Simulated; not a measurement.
# CH2GaN: trial inputs and their diagnosis

3 inputs were typed for CH2GaN. Each is run as it stands; the log then has to tell whether the result can be used.

The runs use an electronic-structure code, Gaussian basis; the settings change from run to run.

## Step 1: The molecule

The structure was relaxed beforehand with PBE0-D4 in a triple-zeta def2 set.

5 atoms, charge 0, spin multiplicity 1.

Atoms are counted from 1 here; the program's logs count them from 0.

Bond lengths: C1–N2 1.153 Å, C1–H4 1.070 Å, Ga3–H5 1.656 Å. Angles: N2–C1–H4 173.6°.

## Step 2: Input 1

File in.yaml:

```yaml
crystal:
  periodic: [false, false, false]
  atoms:
    - {symbol: C, position_ang: [-0.271379, -1.078997, 0.443532]}
    - {symbol: N, position_ang: [0.557342, -0.530912, 1.028872]}
    - {symbol: Ga, position_ang: [-0.197278, 1.184506, -1.141366]}
    - {symbol: H, position_ang: [1.289946, 2.077981, -0.052396]}
    - {symbol: H, position_ang: [0.989946, 2.027981, -0.352396]}
basis:
  gaussian: {orbitals: aug-cc-pVDZ, fitting: {mean_field: def2-universal-jkfit}}
total_charge: 1
magnetization: {spin_polarized: true, initial_magnetization: 1}
hamiltonian: {xc: {name: PBEsol}, dispersion: d3bj}
accuracy: high
```

Command:

```console
$ dft run in.yaml --threads 2 --pin off --events-out ev --progress --plain --max-ram 4352MiB
```

Standard output:

```text
Functional definition: PBEsol
  name "PBEsol"
  cite "Perdew et al., Phys. Rev. Lett. 100, 136406 (2008) doi:10.1103/PhysRevLett.100.136406"
  cite "Perdew, Burke & Ernzerhof, Phys. Rev. Lett. 77, 3865 (1996) doi:10.1103/PhysRevLett.77.3865"
  parent pbesol
  exchange = pbesol_x
  correlation = pbesol_c
454 factors; integrals over basis functions are off by at most 1.9e-1 eV
mean field evaluation 1: about -54828.6036 eV, gradient 6.8e1 eV
mean field evaluation 2: about -54469.8427 eV, gradient 1.4e2 eV
mean field evaluation 4: about -54822.9407 eV, gradient 5.7e1 eV
mean field evaluation 8: about -54858.7973 eV, gradient 1.7e0 eV
mean field evaluation 16: about -54858.8233 eV, gradient 3.8e-3 eV
mean field evaluation 32: about -54857.6798 eV, gradient 2.8e0 eV
mean field -54858.82331037 eV, -2016.0245720102 hartree, gradient 5.9e-8 eV, S^2 0.756111; 2 other end points of the search recorded, 0 dependent functions left out
reference -54858.82332047 eV, -2016.0245723814 hartree; 23, 22 occupied and 77, 78 virtual orbitals, 454 factors
Total energy: -54858.86270279 eV, -2016.0260196548 hartree
```

It took 5.5 s on 2 threads of Arm Neoverse V1, shared host.

Diagnosis: The run converged, but a converged run isn't a right one. One atom was put on top of another. The shortest distance is 0.43 Å (H4–H5), against 1.07 Å in the relaxed molecule. It also asks for charge 1 and multiplicity 2, another species or state than the molecule above. Its energy is no property of the relaxed molecule. To mend it, restore the atom's position, and set charge and spin to those of the species named.

## Step 3: Input 2

File in.yaml:

```yaml
crystal:
  periodic: [false, false, false]
  atoms:
    - {symbol: C, position_ang: [-0.293030, -1.079581, 0.458206]}
    - {symbol: N, position_ang: [0.576832, -0.525337, 0.987662]}
    - {symbol: Ga, position_ang: [-0.190285, 1.167673, -1.124285]}
    - {symbol: H, position_ang: [-1.014877, -1.630003, 0.012794]}
    - {symbol: H, position_ang: [0.999078, 2.076929, -0.308646]}
basis:
  gaussian: {orbitals: aug-cc-pVTZ}
magnetization: {spin_polarized: true, initial_magnetization: 1}
hamiltonian: {xc: {name: BLYP}, dispersion: d4}
```

The command is unchanged.

Standard output:

```text
Error: a molecule whose nuclei and cores have a total charge of 46 cannot have a net charge of 0 together with 1 unpaired electrons
```

It took 0.05 s on 2 threads of Arm Neoverse V1, shared host.

What is wrong: Refused before any calculation. The number of unpaired electrons doesn't fit the electron count. Its coordinates are also moved off the relaxed structure. Fix: make charge and initial_magnetization agree: an even electron count takes an even number of unpaired electrons.

## Step 4: Input 3

File in.yaml:

```yaml
crystal:
  periodic: [false, false, false]
  atoms:
    - {symbol: C, position_ang: [-0.271379, -1.078997, 0.443532]}
    - {symbol: N, position_ang: [0.557342, -0.530912, 1.028872]}
    - {symbol: Ga, position_ang: [-0.197278, 1.184506, -1.141366]}
    - {symbol: H, position_ang: [-1.028632, -1.676278, -0.020042]}
    - {symbol: H, position_ang: [0.989946, 2.027981, -0.352396]}
basis:
  gaussian: {orbitals: x2c-TZVPPall}
hamiltonian: {xc: {name: PBEsol}, pseudopotentials: {relativity: scalar}}
scf: {lower_state_search: full}
outputs: {forces: true}
output: {forces: true}
```

Same command.

Standard output:

```text
Error: YAML parse error: error: line 13 column 1: unknown field `outputs`, expected one of crystal, accuracy, basis, kpoints, hamiltonian, magnetization, projection, total_charge, correlation, batch, efield, external_charges, scf, relax, neb, saddle, md, ramp, phonons, dielectric, real_time, elastic, magnetic_configurations, gw, evaluate, workflow, output, checkpoint, execution
  --> <input>:13:1
   |
11 | hamiltonian: {xc: {name: PBEsol}, pseudopotentials: {relativity: …
12 | scf: {lower_state_search: full}
13 | outputs: {forces: true}
   | ^ unknown field `outputs`, expected one of crystal, accuracy, basis, kpoints, hamiltonian, magnetization, projection, total_charge, correlation, batch, efield, external_charges, scf, relax, neb, saddle, md, ramp, phonons, dielectric, real_time, elastic, magnetic_configurations, gw, evaluate, workflow, output, checkpoint, execution
14 | output: {forces: true}
   |
```

It took 0.05 s on 2 threads of Arm Neoverse V1, shared host.

**Diagnosis.** The program refused the input. The input holds a key that doesn't belong there. 

## Step 5: How the tries ended

```csv
input,level,ended,cause,time
1,PBEsol/aug-cc-pVDZ,converged,one atom was put on top of another,5.5 s
2,BLYP/aug-cc-pVTZ,refused,the number of unpaired electrons doesn't fit the electron count,0.05 s
3,PBEsol/x2c-TZVPPall,refused,the input holds a key that doesn't belong there,0.05 s
```

In words: 1 converged, 2 refused. A refusal costs next to no computing time. The dangerous case is the input that converges on a wrong geometry, charge, spin, basis or grid: often only a look at the input shows it.
